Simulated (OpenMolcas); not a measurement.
# Os⁶⁺ among point charges: CASSCF and CASPT2 levels and susceptibility

How does a field of 5 point charges split the states of Os⁶⁺, and what χT follows?

The numbers are computed with OpenMolcas 26.06 (state-averaged CASSCF and CASPT2, spin-orbit coupling by RASSI with atomic mean-field integrals), except any that are marked as measured or tabulated.

### Step 1. The atom as given

```
Species                           : Os⁶⁺ (osmium, Z = 76, 70 electrons)
Basis                             : ANO-RCC-VDZP [7s6p4d2f1g], 68 functions
Scalar Hamiltonian                : DKH2, point nucleus
Inactive shells                   : 1s 2s 2p 3s 3p 3d 4s 4p 4d 4f 5s 5p
Active space                      : 2 electrons in 5 orbitals (5d)
Some configurations of this space : 5d2
Orbitals                          : optimised for each spin and parity, averaged over all roots
```

The outer shells:

5d2
```
5d [↑ ][↑ ][  ][  ][  ]
```

The ion sits among 5 point charges of -2 e arranged as a trigonal bipyramid (D3h), 2.26 Å from the ion, with the axial distance 2.667 Å.

Each step is its own input file, run in one work folder so that later steps find the files of earlier ones. Labels, J, g values, rates, χT and fits are worked out afterwards by a script from the matrices that RASSI stores.

### Step 2. Basis and integrals

Contents of a.inp:

```
&GATEWAY
Coord
1

Os 0.0 0.0 0.0
Basis=ANO-RCC-VDZP
Group=NoSym
NoMove
AngMom=0.0 0.0 0.0
AMFI
XField
5 Angstrom 0
2.260000 0.000000 0.000000 -2.000000
-1.130000 1.957217 0.000000 -2.000000
-1.130000 -1.957217 0.000000 -2.000000
0.000000 0.000000 2.666800 -2.000000
0.000000 0.000000 -2.666800 -2.000000
&SEWARD
```

Started as:

```
> OMP_NUM_THREADS=1 MOLCAS_MEM=1689 MOLCAS_PROJECT=a pymolcas a.inp > a.log
```

The program printed:

```text
Basis set label: OS.ANO-RCC...7S6P4D2F1G.

      Electronic valence basis set:
      ------------------
      Associated Effective Charge  76.000000 au
      Associated Actual Charge     76.000000 au
      Nuclear Model: Point charge

      Shell  nPrim  nBasis  Cartesian Spherical Contaminant
         s      24       7        X
         p      21       6        X
         d      15       4                 X
         f      11       2                 X
         g       4       1                 X
                  Relativistic Douglas-Kroll-Hess integrals:
                    - DKH order of Hamiltonian: 2
                    - DKH order of Properties : 0
                  Atomic mean-field integrals
```

### Step 3. CASSCF: triplets, 10 roots

Contents of a.inp:

```
&RASSCF
FileOrb=start.orb
Symmetry=1
Spin=3
nActEl=2 0 0
Inactive=34
Ras2=5
CIRoot=10 10 1
SDav=10
CIMx=300
Iter=120 100
PrWF=0.3
OrbListing=Nothing
MaxOrb=0
>>> COPY $Project.JobIph JOB001
```

Started as:

```
> OMP_NUM_THREADS=1 MOLCAS_MEM=1689 MOLCAS_PROJECT=a pymolcas a.inp > a.log
```

start.orb holds the contracted functions of the basis, ordered by shell, or the orbitals of the step before.

The program printed:

```text
Wave function specifications:
      -----------------------------

      Number of closed shell electrons          68
      Number of electrons in active shells       2
      Max number of holes in RAS1 space          0
      Max nr of electrons in RAS3 space          0
      Number of inactive orbitals               34
      Number of active orbitals                  5
      Number of secondary orbitals              29
      Spin quantum number                      1.0
      State symmetry                             1
Orbital specifications:
      -----------------------

      Symmetry species                           1
                                                 a
      Frozen orbitals                            0
      Inactive orbitals                         34
      Active orbitals                            5
      RAS1 orbitals                              0
      RAS2 orbitals                              5
      RAS3 orbitals                              0
      Secondary orbitals                        29
      Deleted orbitals                           0
      Number of basis functions                 68
      Number of CSFs                            10
      Number of root(s) required                10
      Iter CI   SX   CI       RASSCF       Energy    max ROT     max BLB   max BLB  Level Ln srch  Step   QN
          iter iter root      energy       change     param      element    value   shift minimum  type update
 Nr of preliminary CI iterations:   1
      Total energies have been shifted. Add               -17000.00 au
        1   1    8    0  -242.40476200    0.00E+00   2.88E-01*  33  43 1  4.57E-01*  0.00   0.00    SX    NO
        2   1    7    0  -242.83369681   -4.29E-01*  2.25E-02   29  58 1 -2.39E-01*  0.00   0.00    SX    NO
        3   1    7    0  -242.85642644   -2.27E-02*  1.82E-02   27  56 1  1.38E-01*  0.00   0.00    SX    NO
        4   1    7    0  -242.86339228   -6.97E-03*  1.35E-02   27  56 1 -8.37E-02*  0.00   0.00    SX    NO
        5   1    7    0  -242.86601446   -2.62E-03*  5.26E-03   27  56 1  5.35E-02*  0.00   0.61    QN   YES
        6   1    6    0  -242.86778123   -1.77E-03*  1.66E-04   27  56 1  1.80E-03*  0.00   1.03    QN   YES
        7   1    3    0  -242.86778315   -1.93E-06* -2.77E-06   34  47 1  1.37E-05   0.00   1.00    QN   YES
        8   1    3    0  -242.86778315   -2.55E-10   8.34E-07   33  35 1 -2.69E-06   0.00   1.06    QN   YES
      Convergence after  8 iterations
        9   1    3    0  -242.86778315    2.55E-11   8.34E-07   34  47 1 -2.76E-07   0.00   1.06    QN   YES
      Natural orbitals and occupation numbers for root  1
      sym 1:   0.111028   0.888972  -0.000000   0.888972   0.111028
      Natural orbitals and occupation numbers for root  2
      sym 1:   0.288943   0.711057  -0.000000   0.288943   0.711057
      Natural orbitals and occupation numbers for root  3
      sym 1:   0.288943   0.000000   0.711057   0.711057   0.288943
::    RASSCF root number  1 Total energy: -17242.89682560
::    RASSCF root number  2 Total energy: -17242.88937143
::    RASSCF root number  3 Total energy: -17242.88937143
::    RASSCF root number  4 Total energy: -17242.88817321
::    RASSCF root number  5 Total energy: -17242.88816526
::    RASSCF root number  6 Total energy: -17242.87871173
::    RASSCF root number  7 Total energy: -17242.87871172
::    RASSCF root number  8 Total energy: -17242.82629733
::    RASSCF root number  9 Total energy: -17242.82629733
::    RASSCF root number 10 Total energy: -17242.81590647
```

### Step 4. Reference wave functions, singlets, 15 roots

Contents of a.inp:

```
&RASSCF
FileOrb=start.orb
Symmetry=1
Spin=1
nActEl=2 0 0
Inactive=34
Ras2=5
CIRoot=15 15 1
SDav=15
CIMx=300
Iter=120 100
PrWF=0.3
OrbListing=Nothing
MaxOrb=0
>>> COPY $Project.JobIph JOB002
```

Started as:

```
> OMP_NUM_THREADS=1 MOLCAS_MEM=1689 MOLCAS_PROJECT=a pymolcas a.inp > a.log
```

The program printed:

```text
Wave function specifications:
      -----------------------------

      Number of closed shell electrons          68
      Number of electrons in active shells       2
      Max number of holes in RAS1 space          0
      Max nr of electrons in RAS3 space          0
      Number of inactive orbitals               34
      Number of active orbitals                  5
      Number of secondary orbitals              29
      Spin quantum number                      0.0
      State symmetry                             1
Orbital specifications:
      -----------------------

      Symmetry species                           1
                                                 a
      Frozen orbitals                            0
      Inactive orbitals                         34
      Active orbitals                            5
      RAS1 orbitals                              0
      RAS2 orbitals                              5
      RAS3 orbitals                              0
      Secondary orbitals                        29
      Deleted orbitals                           0
      Number of basis functions                 68
      Number of CSFs                            15
      Number of root(s) required                15
      Iter CI   SX   CI       RASSCF       Energy    max ROT     max BLB   max BLB  Level Ln srch  Step   QN
          iter iter root      energy       change     param      element    value   shift minimum  type update
 Nr of preliminary CI iterations:   1
      Total energies have been shifted. Add               -17000.00 au
        1   1    7    0  -242.80196070    0.00E+00  -6.97E-03   35  48 1 -4.02E-03*  0.00   0.00    SX    NO
        2   1    6    0  -242.80212223   -1.62E-04*  8.52E-04   34  46 1 -2.29E-03*  0.00   0.00    SX    NO
        3   1    6    0  -242.80212606   -3.83E-06*  2.73E-04   24  56 1 -1.57E-03*  0.00   0.00    SX    NO
        4   1    5    0  -242.80212702   -9.62E-07*  1.42E-04   24  56 1  1.00E-03*  0.00   0.00    SX    NO
        5   1    5    0  -242.80212740   -3.80E-07*  5.35E-05   24  56 1 -6.39E-04*  0.00   0.61    QN   YES
        6   1    2    0  -242.80212766   -2.54E-07* -2.52E-07   18  46 1  3.32E-07   0.00   1.00    QN   YES
        7   1    2    0  -242.80212766    4.37E-11  -1.89E-08   33  45 1 -3.51E-08   0.00   0.00    QN   YES
      Convergence after  7 iterations
        8   1    2    0  -242.80212766   -5.46E-11  -1.89E-08   34  46 1 -1.52E-08   0.00   0.00    QN   YES
      Natural orbitals and occupation numbers for root  1
      sym 1:   0.000000   0.245364   0.754366   0.754366   0.245904
      Natural orbitals and occupation numbers for root  2
      sym 1:   0.000000   0.245637   0.754366   0.754366   0.245632
      Natural orbitals and occupation numbers for root  3
      sym 1:   0.580750   0.580750   0.000000   0.419250   0.419250
::    RASSCF root number  1 Total energy: -17242.83594625
::    RASSCF root number  2 Total energy: -17242.83594625
::    RASSCF root number  3 Total energy: -17242.83201625
::    RASSCF root number  4 Total energy: -17242.83201624
::    RASSCF root number  5 Total energy: -17242.82558868
::    RASSCF root number  6 Total energy: -17242.80472467
::    RASSCF root number  7 Total energy: -17242.80472467
::    RASSCF root number  8 Total energy: -17242.80356935
::    RASSCF root number  9 Total energy: -17242.80232853
::    RASSCF root number 10 Total energy: -17242.80228199
::    RASSCF root number 11 Total energy: -17242.80150352
::    RASSCF root number 12 Total energy: -17242.80150351
::    RASSCF root number 13 Total energy: -17242.78976891
::    RASSCF root number 14 Total energy: -17242.78976891
::    RASSCF root number 15 Total energy: -17242.67022711
```

### Step 5. State interaction with spin-orbit coupling

Contents of a.inp:

```
&RASSI
NrOfJobIphs=2 10 15
1 2 3 4 5 6 7 8 9 10
1 2 3 4 5 6 7 8 9 10 11 12 13 14 15
IphNames
JOB001
JOB002
EJob
SpinOrbit
DIPRint=1.0
SOCoupling=1000.0
Subsets=2
Property=9
'ANGMOM' 1 'ANGMOM' 2 'ANGMOM' 3 'MLTPL  1' 1 'MLTPL  1' 2 'MLTPL  1' 3
'AMFI' 1 'AMFI' 2 'AMFI' 3
SOProperty=3
'ANGMOM' 1 'ANGMOM' 2 'ANGMOM' 3
```

The program printed:

```text
SPIN-FREE ENERGIES:
  (Shifted by EMIN (a.u.) =     -17242.8968256003)

 SF State       Relative EMIN(au)   Rel lowest level(eV)    D:o, cm**(-1)      L_eff

     1             0.0000000000        0.0000000000              0.0000         3.0
     2             0.0074541671        0.2028382197           1636.0006         3.0
     3             0.0074541692        0.2028382781           1636.0010         3.0
     4             0.0086523928        0.2354436027           1898.9807         3.0
     5             0.0086603417        0.2356599043           1900.7253         3.0
     6             0.0181138751        0.4929036524           3975.5361         3.0
     7             0.0181138808        0.4929038056           3975.5373         3.0
    11             0.0608793455        1.6566113857          13361.4719         2.3
    12             0.0608793469        1.6566114228          13361.4722         2.3
    13             0.0648093533        1.7635523450          14224.0089         2.0
    14             0.0648093553        1.7635523998          14224.0094         2.0
     8             0.0705282666        1.9191719048          15479.1653         1.0
     9             0.0705282709        1.9191720209          15479.1663         1.0
    15             0.0712369167        1.9384552545          15634.6960         2.1
    10             0.0809191318        2.2019217501          17759.6966         1.0
    16             0.0921009267        2.5061938907          20213.8169         4.0
    17             0.0921009308        2.5061940009          20213.8178         4.0
    18             0.0932562506        2.5376318550          20467.3812         3.9
    19             0.0944970656        2.5713961501          20739.7086         4.0
    20             0.0945436133        2.5726627778          20749.9247         4.0
    21             0.0953220822        2.5938459967          20920.7789         3.8
    22             0.0953220865        2.5938461122          20920.7798         3.8
    23             0.1070566907        2.9131609613          23496.2277         4.0
    24             0.1070566907        2.9131609613          23496.2277         4.0
    25             0.2265984869        6.1660589486          49732.6194         0.1
     Dipole printing threshold changed to   1.00000000E+00

++ Dipole transition strengths (spin-free states):
   -----------------------------------------------
     for osc. strength at least  1.00000000E+00

  ( Max oscillator strength is only    7.0416480549717815E-007 )
--
Eigenvalues of complex Hamiltonian:
   -----------------------------------
  (Shifted by EMIN (a.u.) =     -17242.8968256003)

 SO State       Relative EMIN(au)   Rel lowest level(eV)    D:o, cm**(-1)     J-value

     1            -0.0567887058        0.0000000000              0.0000         2.0
     2            -0.0528983381        0.1058622956            853.8370         1.8
     3            -0.0528983372        0.1058623222            853.8372         1.8
     4            -0.0527124725        0.1109199573            894.6298         1.0
     5            -0.0527124709        0.1109199998            894.6301         1.0
     6            -0.0049792616        1.4098067968          11370.8587         3.0
     7            -0.0039840392        1.4368881774          11589.2847         2.8
     8            -0.0039840381        1.4368882059          11589.2850         2.8
     9            -0.0017415513        1.4979093824          12081.4539         1.3
    10            -0.0017350629        1.4980859400          12082.8780         1.3
    11            -0.0014173541        1.5067312369          12152.6070         2.4
    12            -0.0014173528        1.5067312726          12152.6073         2.4
    13             0.0267581816        2.2734266226          18336.4223         2.5
    14             0.0330076514        2.4434833566          19708.0224         3.8
    15             0.0330076531        2.4434834031          19708.0227         3.8
    16             0.0331289589        2.4467843024          19734.6463         2.8
    17             0.0371230874        2.5554700758          20611.2562         1.6
    18             0.0371230874        2.5554700757          20611.2562         1.6
    19             0.0375818985        2.5679549625          20711.9536         3.3
    20             0.0375819013        2.5679550398          20711.9542         3.3
    21             0.0417687977        2.6818862929          21630.8717         2.8
    22             0.0417760094        2.6820825354          21632.4545         2.8
    23             0.0468074137        2.8189940197          22736.7201         1.4
    24             0.0468074145        2.8189940416          22736.7203         1.4
    25             0.0488347900        2.8741617389          23181.6778         1.8
    26             0.0488347920        2.8741617945          23181.6782         1.8
    27             0.0516870374        2.9517753458          23807.6737         2.1
    28             0.0581237917        3.1269283525          25220.3780         1.0
    29             0.0644062365        3.2978823837          26599.2153         0.9
    30             0.0644062376        3.2978824146          26599.2155         0.9
    31             0.1003949790        4.2771859573          34497.8313         3.2
    32             0.1003949795        4.2771859697          34497.8314         3.2
    33             0.1022799715        4.3284792150          34911.5393         3.9
    34             0.1022799747        4.3284793035          34911.5400         3.9
    35             0.1024464073        4.3330081662          34948.0677         4.0
    36             0.1060754573        4.4317596462          35744.5521         2.9
    37             0.1061133327        4.4327902875          35752.8648         2.9
    38             0.1157543915        4.6951368626          37868.8327         1.6
    39             0.1157543916        4.6951368653          37868.8327         1.6
    40             0.1174415450        4.7410466501          38239.1201         1.8
    41             0.1174415468        4.7410466990          38239.1205         1.8
Weights of the five most important spin-orbit-free states for each spin-orbit state.

 SO State  Total energy (au)           Spin-free states, spin, and weights
 -------------------------------------------------------------------------------------------------------
    1        -0.056789       1 1.0  0.4135    2 1.0  0.2448    3 1.0  0.2448   15 0.0  0.0844   10 1.0  0.0067
    2        -0.052898       2 1.0  0.3680    1 1.0  0.2073    6 1.0  0.1543    7 1.0  0.1543   14 0.0  0.1104
    3        -0.052898       3 1.0  0.3680    1 1.0  0.2073    6 1.0  0.1543    7 1.0  0.1543   13 0.0  0.1104
    4        -0.052712       4 1.0  0.3344    5 1.0  0.3343    6 1.0  0.1678   12 0.0  0.1067    2 1.0  0.0213
    5        -0.052712       4 1.0  0.3344    5 1.0  0.3343    7 1.0  0.1678   11 0.0  0.1067    3 1.0  0.0213
    6        -0.004979       2 1.0  0.5000    3 1.0  0.5000    8 1.0  0.0000    9 1.0  0.0000    4 1.0  0.0000
    7        -0.003984       1 1.0  0.5244    6 1.0  0.2290    7 1.0  0.2290    3 1.0  0.0123   13 0.0  0.0030
    8        -0.003984       1 1.0  0.5244    6 1.0  0.2290    7 1.0  0.2290    2 1.0  0.0123   14 0.0  0.0030
    9        -0.001742       4 1.0  0.8193    7 1.0  0.0901    6 1.0  0.0901   20 0.0  0.0005    2 1.0  0.0000
   10        -0.001735       5 1.0  0.8193    7 1.0  0.0901    6 1.0  0.0901   19 0.0  0.0005    3 1.0  0.0000
   11        -0.001417       7 1.0  0.2719    2 1.0  0.2579    3 1.0  0.2579    4 1.0  0.1051    5 1.0  0.1050
   12        -0.001417       6 1.0  0.2719    3 1.0  0.2579    2 1.0  0.2579    4 1.0  0.1051    5 1.0  0.1050
```

These steps took 7.2 s in all on 1 thread of Arm Neoverse V1, shared host.

States without spin-orbit coupling:

```
state  degeneracy  E (cm-1)  free-ion L (%)
  3A2           1         0          F (98)
   3E           2      1636         F (100)
  3A1           1      1899         F (100)
  3A2           1      1901         F (100)
   3E           2      3976         F (100)
   1E           2     13361          D (89)
   1E           2     14224         D (100)
   3E           2     15479         P (100)
  1A1           1     15635          D (94)
  3A2           1     17760          P (98)
   1E           2     20214         G (100)
  1A1           1     20467          G (94)
  1A1           1     20740         G (100)
  1A2           1     20750         G (100)
   1E           2     20921          G (89)
   1E           2     23496         G (100)
  1A1           1     49733          S (99)
```

With spin-orbit coupling:

```tsv
E (cm-1)	Degeneracy	Label	2S+1	g
0.0	1	A1	3	
853.8	2	E	3	0.00 0.00 1.80
894.6	2	E	3	0.00 0.00 2.76
11371	1	A2	3	
11589	2	E	3	0.00 0.00 2.13
12081	1	A2	3	
12083	1	A1	3	
12153	2	E	3	0.00 0.00 4.61
18336	1	A1	3	
19708	2	E	3	0.00 0.00 2.14
19735	1	A1	3	
20611	2	E	3	0.00 0.00 9.78
20712	2	E	3	0.00 0.00 4.59
21631	1	A1	3	
21632	1	A2	3	
22737	2	E	3	0.00 0.00 4.79
23182	2	E	3	0.00 0.00 2.02
23808	1	A1	3	
25220	1	A2	3	
26599	2	E	3	0.00 0.00 3.19
34498	2	E	1	0.00 0.00 4.44
34912	2	E	1	0.00 0.00 2.05
34948	1	A1	1	
35745	1	A1	1
```

Labels of spin-orbit levels are those of the rotation subgroup (D3 for D3h). Principal g values are given for doublets only; a zero marks a field direction without first-order Zeeman splitting.

Powder χT (cm³ K/mol): 0.00 at 2 K, 0.00 at 5 K, 0.01 at 10 K, 0.01 at 20 K, 0.03 at 50 K, 0.05 at 100 K, 0.08 at 150 K, 0.11 at 200 K, 0.14 at 250 K, 0.17 at 300 K.

Orbitals of the lowest block (energies include the constant potential of the surroundings):

```
shell     space  energy (hartree)  mean occupation  ⟨r²⟩ (bohr²)
   1s  inactive        -2724.5262            2.000      0.000402
   2s  inactive         -480.8129            2.000       0.00656
   2p  inactive         -420.6394            6.000       0.00546
   3s  inactive         -114.8494            2.000        0.0428
   3p  inactive          -96.7517            6.000        0.0435
   3d  inactive          -75.5985           10.000        0.0364
   4s  inactive          -26.0881            2.000         0.211
   4p  inactive          -20.0130            6.000         0.239
   4d  inactive          -12.1340           10.000         0.277
   4f  inactive           -3.3687           14.000         0.365
   5s  inactive           -4.6341            2.000          1.14
   5p  inactive           -2.8858            6.000          1.44
   5d      RAS2                              2.000          2.36
```

(Part 1 of 2 ends here.)
